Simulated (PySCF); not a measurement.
# C₆H₁₃NO: NMR shifts and electronic excitations in gas and solvents, part 2 of 2

PySCF 2.14.0. Atoms count from 0. The steps go on from the part before.

## (7) Excited states and response: CAM-B3LYP/def2-SVPD

What the job is given:

```
{"job": {"kind": "uv", "xc": "CAM-B3LYP", "basis": "def2-SVPD", "dynamic": true, "nstates": 6, "ntriplets": 0}, "charge": 0, "multiplicity": 1}
C     -2.877335    -0.858578     0.082115
C     -1.491846    -0.323972     0.405044
C     -1.189631     1.008605    -0.265083
C      0.208794     1.540967     0.025909
N      1.263356     0.683343    -0.457149
C      2.074502    -0.028059     0.378072
C      3.072793    -0.923166    -0.324763
O      1.999980     0.046797     1.588354
H     -3.002695    -1.019363    -1.001261
H     -3.663905    -0.155796     0.401811
H     -3.067518    -1.819253     0.584341
H     -0.728877    -1.060314     0.099238
H     -1.372388    -0.213582     1.496370
H     -1.328704     0.913062    -1.358783
H     -1.922137     1.767341     0.062585
H      0.366663     1.622953     1.111688
H      0.325696     2.551607    -0.401971
H      1.355005     0.545082    -1.455017
H      3.736384    -1.365447     0.426771
H      3.671045    -0.357995    -1.055797
H      2.553419    -1.730702    -0.864339
```

Method: TDDFT CAM-B3LYP/def2-SVPD, vertical, gas phase, core orbitals frozen in the response.

Output:

```text
coarse grid: 16728 points
cycle   1  E = -365.8002936045  dE =  1.040e+00  |g| = 8.602e-01  |ddm| = 6.862e+00
cycle   2  E = -365.5342461047  dE =  2.660e-01  |g| = 1.494e+00  |ddm| = 3.135e+00
cycle   3  E = -365.9575084763  dE = -4.233e-01  |g| = 1.195e-01  |ddm| = 2.168e+00
cycle   4  E = -365.9600909927  dE = -2.583e-03  |g| = 6.083e-02  |ddm| = 2.533e-01
cycle   5  E = -365.9608717306  dE = -7.807e-04  |g| = 1.118e-02  |ddm| = 9.607e-02
cycle   6  E = -365.9608999328  dE = -2.820e-05  |g| = 4.221e-03  |ddm| = 2.388e-02
cycle   7  E = -365.9609046301  dE = -4.697e-06  |g| = 9.551e-04  |ddm| = 1.098e-02
final grid: 159288 points
cycle   8  E = -366.0351055179  dE = -4.760e-05  |g| = 4.539e-03  |ddm| = 1.083e-01
cycle   9  E = -366.0351041792  dE =  1.339e-06  |g| = 5.527e-03  |ddm| = 1.728e-02
cycle  10  E = -366.0351104764  dE = -6.297e-06  |g| = 1.021e-03  |ddm| = 6.988e-03
cycle  11  E = -366.0351106752  dE = -1.988e-07  |g| = 2.298e-04  |ddm| = 1.428e-03
cycle  12  E = -366.0351106880  dE = -1.279e-08  |g| = 5.235e-05  |ddm| = 6.476e-04
cycle  13  E = -366.0351106887  dE = -7.049e-10  |g| = 1.466e-05  |ddm| = 1.197e-04
converged SCF energy = -366.0351106887

Static polarisability (au): isotropic 85.602, principal 78.400 81.181 97.226

Singlet excitations
state   eV       nm        f      main configurations
  1   5.7889    214.2   0.00078   H-1->L+3 0.53, H-1->L+1 0.24
  2   6.6953    185.2   0.00501   H->L 0.80
  3   7.1225    174.1   0.01060   H-1->L 0.71, H-1->L+1 0.11
  4   7.2188    171.8   0.20131   H->L+1 0.42, H->L+3 0.36
  5   7.7995    159.0   0.01226   H->L+2 0.71, H->L+1 0.08
  6   7.8530    157.9   0.01894   H->L+4 0.85
```

Wall time 1.8 min (1 thread of Intel Xeon Platinum 8259CL at 2.50GHz, shared host); peak memory 1.4 GiB.

Frontier orbitals and where they lie:

| orbital | eV | atoms |
| --- | --- | --- |
| HOMO−3 | -10.74 | C1 23 %, C2 20 %, C0 12 % |
| HOMO−2 | -10.62 | C1 26 %, C2 14 %, H12 12 % |
| HOMO−1 | -8.81 | O7 64 %, N4 10 %, C5 10 % |
| HOMO | -8.71 | N4 39 %, O7 29 %, C5 8 % |
| LUMO | 1.07 | H17 16 %, C6 16 %, H20 8 % |
| LUMO+1 | 1.57 | C0 13 %, C6 10 %, C5 10 % |
| LUMO+2 | 1.79 | H16 14 %, C3 10 %, C0 7 % |

With each of the 6 states as a Gaussian band of 0.4 eV half-width at 1/e, the curve within the window shown has maxima at 172 nm (ε 8,700) L/(mol cm). Beyond the last state computed it falls off for lack of states. The curve at chosen wavelengths:

| nm | ε (L/mol/cm) |
| --- | --- |
| 152 | 700 |
| 155 | 1258 |
| 159 | 2302 |
| 162 | 3651 |
| 166 | 6327 |
| 169 | 8121 |
| 173 | 8553 |
| 176 | 7234 |
| 180 | 4535 |
| 183 | 2743 |
| 186 | 1501 |
| 190 | 611 |
| 193 | 303 |
| 197 | 123 |
| 200 | 68 |
| 204 | 40 |
| 207 | 34 |
| 210 | 33 |
| 214 | 33 |
| 217 | 31 |
| 221 | 26 |
| 224 | 21 |
| 228 | 15 |
| 231 | 10 |
| 235 | 6 |
| 238 | 4 |

Ground-state properties from the same run:

| property | computed |
| --- | --- |
| dipole moment (D) | 3.72 |
| polarisability (Å³) | 12.68 |
| HOMO–LUMO gap (eV) | 9.78 |
| −ε(HOMO) (eV) | 8.71 |
| C6 with itself (au) | 3274 |

## (8) Excited states and response: CAM-B3LYP/def2-SVPD in benzene

Settings changed since step 7:

```diff
@@ -1,2 +1,2 @@
-{"job": {"kind": "uv", "xc": "CAM-B3LYP", "basis": "def2-SVPD", "dynamic": true, "nstates": 6, "ntriplets": 0}, "charge": 0, "multiplicity": 1}
+{"job": {"kind": "uv", "xc": "CAM-B3LYP", "basis": "def2-SVPD", "solvent": "benzene", "nstates": 6, "ntriplets": 0}, "charge": 0, "multiplicity": 1}
 C     -2.877335    -0.858578     0.082115
```

With the program's defaults for keys left out, this is: TDDFT CAM-B3LYP/def2-SVPD, vertical, IEF-PCM benzene (non-equilibrium linear response), core orbitals frozen in the response.

Output:

```text
coarse grid: 16728 points
cycle   1  E = -365.8161932311  dE =  1.024e+00  |g| = 8.417e-01  |ddm| = 6.864e+00
cycle   2  E = -365.6094381164  dE =  2.068e-01  |g| = 1.378e+00  |ddm| = 2.856e+00
cycle   3  E = -365.9638580945  dE = -3.544e-01  |g| = 1.106e-01  |ddm| = 1.886e+00
cycle   4  E = -365.9660718736  dE = -2.214e-03  |g| = 5.515e-02  |ddm| = 2.299e-01
cycle   5  E = -365.9667110243  dE = -6.392e-04  |g| = 1.029e-02  |ddm| = 8.843e-02
cycle   6  E = -365.9667348464  dE = -2.382e-05  |g| = 3.731e-03  |ddm| = 2.139e-02
cycle   7  E = -365.9667385386  dE = -3.692e-06  |g| = 8.139e-04  |ddm| = 9.790e-03
final grid: 159288 points
cycle   8  E = -366.0409173403  dE = -4.786e-05  |g| = 4.387e-03  |ddm| = 1.082e-01
cycle   9  E = -366.0409165866  dE =  7.537e-07  |g| = 5.123e-03  |ddm| = 1.703e-02
cycle  10  E = -366.0409220537  dE = -5.467e-06  |g| = 9.313e-04  |ddm| = 6.530e-03
cycle  11  E = -366.0409222161  dE = -1.624e-07  |g| = 2.340e-04  |ddm| = 1.315e-03
cycle  12  E = -366.0409222292  dE = -1.304e-08  |g| = 4.839e-05  |ddm| = 6.290e-04
cycle  13  E = -366.0409222298  dE = -6.085e-10  |g| = 1.439e-05  |ddm| = 1.106e-04
converged SCF energy = -366.0409222298

Static polarisability (au): isotropic 96.663, principal 88.590 93.057 108.341

Singlet excitations
state   eV       nm        f      main configurations
  1   5.8965    210.3   0.00110   H-1->L+1 0.39, H-1->L+3 0.38, H-1->L+2 0.09
  2   6.8791    180.2   0.01362   H->L 0.84
  3   7.1091    174.4   0.24562   H->L+1 0.57, H->L+3 0.29
  4   7.2986    169.9   0.04653   H-1->L 0.74, H-1->L+1 0.12
  5   7.8652    157.6   0.00829   H->L+4 0.68, H->L+3 0.10
  6   7.9032    156.9   0.03457   H->L+2 0.43, H->L+3 0.25, H->L+4 0.19
```

Wall time 95 s (1 thread of Intel Xeon Platinum 8259CL at 2.50GHz, shared host); peak memory 1.4 GiB.

In short: HOMO -8.69 eV, LUMO 1.25 eV; lowest singlet 5.90 eV.

## (9) Ultraviolet spectrum: CAM-B3LYP/def2-SVPD in chloroform

Settings changed since step 8:

```diff
@@ -1,2 +1,2 @@
-{"job": {"kind": "uv", "xc": "CAM-B3LYP", "basis": "def2-SVPD", "solvent": "benzene", "nstates": 6, "ntriplets": 0}, "charge": 0, "multiplicity": 1}
+{"job": {"kind": "uv", "xc": "CAM-B3LYP", "basis": "def2-SVPD", "solvent": "chloroform", "nstates": 6, "ntriplets": 0}, "charge": 0, "multiplicity": 1}
 C     -2.877335    -0.858578     0.082115
```

Level: TDDFT CAM-B3LYP/def2-SVPD, vertical, IEF-PCM chloroform (non-equilibrium linear response), core orbitals frozen in the response.

Output:

```text
coarse grid: 16728 points
cycle   1  E = -365.8248414153  dE =  1.016e+00  |g| = 8.328e-01  |ddm| = 6.865e+00
cycle   2  E = -365.6427887537  dE =  1.821e-01  |g| = 1.325e+00  |ddm| = 2.749e+00
cycle   3  E = -365.9677283757  dE = -3.249e-01  |g| = 1.060e-01  |ddm| = 1.780e+00
cycle   4  E = -365.9697587074  dE = -2.030e-03  |g| = 5.276e-02  |ddm| = 2.190e-01
cycle   5  E = -365.9703422012  dE = -5.835e-04  |g| = 9.827e-03  |ddm| = 8.467e-02
cycle   6  E = -365.9703637908  dE = -2.159e-05  |g| = 3.492e-03  |ddm| = 2.015e-02
cycle   7  E = -365.9703670346  dE = -3.244e-06  |g| = 7.343e-04  |ddm| = 9.356e-03
final grid: 159288 points
cycle   8  E = -366.0445309540  dE = -4.800e-05  |g| = 4.305e-03  |ddm| = 1.081e-01
cycle   9  E = -366.0445304705  dE =  4.835e-07  |g| = 4.920e-03  |ddm| = 1.692e-02
cycle  10  E = -366.0445355364  dE = -5.066e-06  |g| = 8.851e-04  |ddm| = 6.310e-03
cycle  11  E = -366.0445356820  dE = -1.456e-07  |g| = 2.376e-04  |ddm| = 1.265e-03
cycle  12  E = -366.0445356954  dE = -1.337e-08  |g| = 4.658e-05  |ddm| = 6.245e-04
cycle  13  E = -366.0445356960  dE = -5.743e-10  |g| = 1.453e-05  |ddm| = 1.073e-04
converged SCF energy = -366.0445356960

Static polarisability (au): isotropic 104.443, principal 95.544 101.922 115.865

Singlet excitations
state   eV       nm        f      main configurations
  1   5.9699    207.7   0.00112   H-1->L+1 0.48, H-1->L+2 0.31
  2   6.9860    177.5   0.03246   H->L 0.84
  3   7.1049    174.5   0.22898   H->L+1 0.68, H->L+2 0.16, H->L+3 0.08
  4   7.3707    168.2   0.05280   H-1->L 0.71, H-1->L+1 0.14
  5   7.8769    157.4   0.01291   H->L+4 0.78
  6   7.9629    155.7   0.02925   H->L+3 0.77
```

It took 97 s on 1 thread of Intel Xeon Platinum 8259CL at 2.50GHz, shared host; peak memory 1.4 GiB.

Key values: HOMO -8.68 eV, LUMO 1.32 eV; lowest singlet 5.97 eV.

## (10) Comparing the runs: NMR shifts

Shifts (ppm) of some atoms, chosen among heavy atoms and hydrogens apart, means over like atoms, with basis size and wall time:

| run | C5 | C3 | C1 | H17 | H15 | N4 | O7 | functions | time |
| --- | --- | --- | --- | --- | --- | --- | --- | --- | --- |
| PBE0/pcSseg-1 in benzene | 171.3 | 39.1 | 22.6 | 4.40 | 3.34 | 137.7 | 411.9 | 201 | 54 s |
| PBE0/pcSseg-1 in chloroform | 172.8 | 39.4 | 22.8 | 4.68 | 3.32 | 140.1 | 401.1 | 201 | 46 s |
| WP04/pcSseg-1 in chloroform | 174.4 | 42.0 | 25.1 | 4.81 | 3.24 | 137.4 | 386.4 | 201 | 48 s |
| wB97X-D/pcSseg-1 in chloroform | 175.0 | 39.2 | 22.3 | 4.63 | 3.27 | 136.5 | 396.5 | 201 | 66 s |
| measured | – | – | – | – | 3.21 | – | – | – | – |

Measured: solution, not stated per compound (mostly CDCl3 or CCl4); Pretsch, Buehlmann, Badertscher, Structure Determination of Organic Compounds, 4th ed. (2009).

## (11) Comparing the runs: electronic excitations

Excitations and ground-state properties, with basis size and wall time:

| run | lowest singlet (eV) | brightest (eV) | f | gap (eV) | α (Å³) | μ (D) | functions | time |
| --- | --- | --- | --- | --- | --- | --- | --- | --- |
| CAM-B3LYP/def2-SVPD | 5.79 | 7.22 | 0.201 | 9.78 | 12.68 | 3.72 | 267 | 1.8 min |
| CAM-B3LYP/def2-SVPD in benzene | 5.90 | 7.11 | 0.246 | 9.93 | 14.32 | 4.34 | 267 | 95 s |
| CAM-B3LYP/def2-SVPD in chloroform | 5.97 | 7.10 | 0.229 | 10.00 | 15.48 | 4.78 | 267 | 97 s |

The continuum's effect on the ground state:

| solvent | ε | polarisation energy (Eh) | μ (D) |
| --- | --- | --- | --- |
| benzene | 2.27 | -0.0064 | 4.34 |
| chloroform | 4.71 | -0.0111 | 4.78 |

## (12) Outcome

The summary covers parts 1 to 2.

```
                                                                       quantity                                                                      value
                                                                    point group                                                                         C1
                                           rotational constants (main isotopes)                                                       3.47, 0.99, 0.92 GHz
                                13C shifts against TMS (PBE0/pcSseg-1, benzene)                                    171.3, 39.1, 36.8, 24.1, 22.6, 16.4 ppm
1H shifts against TMS (PBE0/pcSseg-1, benzene, means over atoms taken as alike)                                     4.40, 3.34, 1.89, 1.19, 1.13, 0.95 ppm
                                15N shifts against NH3 (PBE0/pcSseg-1, benzene)                                                                  137.7 ppm
                                17O shifts against H2O (PBE0/pcSseg-1, benzene)                                                                  411.9 ppm
                                       measured, and computed on the same scale  H15 δ 3.21, 3.34; H13 δ 1.49, 1.13; H11 δ 1.35, 1.19; H8 δ 0.92, 0.95 ppm
                                           lowest singlet (CAM-B3LYP/def2-SVPD)                                                5.79 eV (214 nm), f = 0.001
                                       brightest single state of those computed                                                state 4, 7.22 eV, f = 0.201
                                  range of the shift of O7 (PBE0/pcSseg-1 runs)                                                         401.1 to 411.9 ppm
                                                    range of the lowest singlet                                                            5.79 to 5.97 eV
```

Relaxing lowered the energy by 0.054 eV in 5 steps; the close pair that moved most is C0–H9, from 1.088 to 1.102 Å. At PBE0/pcSseg-1: The largest span, 719 ppm, is at O7, where the paramagnetic term is -478 ppm. 4 measured 1H shifts can be compared: mean absolute error 0.17 ppm, mean signed error -0.09 ppm. Vibration and temperature are missing from the calculation, and it holds one conformer, so part of the miss against the measured shifts is not the functional's. The lowest singlet, at 5.79 eV, is HOMO−1→LUMO+3 0.53, HOMO−1→LUMO+1 0.24 and is dark; of the 6 states computed, the strongest absorption comes from state 4 at 7.22 eV. At one level, PBE0/pcSseg-1: In ppm, O7 moves most: its shift spreads over 10.8 ppm, from 401.1 (PBE0/pcSseg-1 in chloroform) to 411.9 (PBE0/pcSseg-1 in benzene). The lowest singlet runs from 5.79 eV (CAM-B3LYP/def2-SVPD) to 5.97 eV (CAM-B3LYP/def2-SVPD in chloroform), while the orbital gap spans 9.78 to 10.00 eV. The lowest state need not be the same one in every run. The continuum holds electrostatics alone: no hydrogen bonds to the solvent, and the gas-phase geometry is kept.
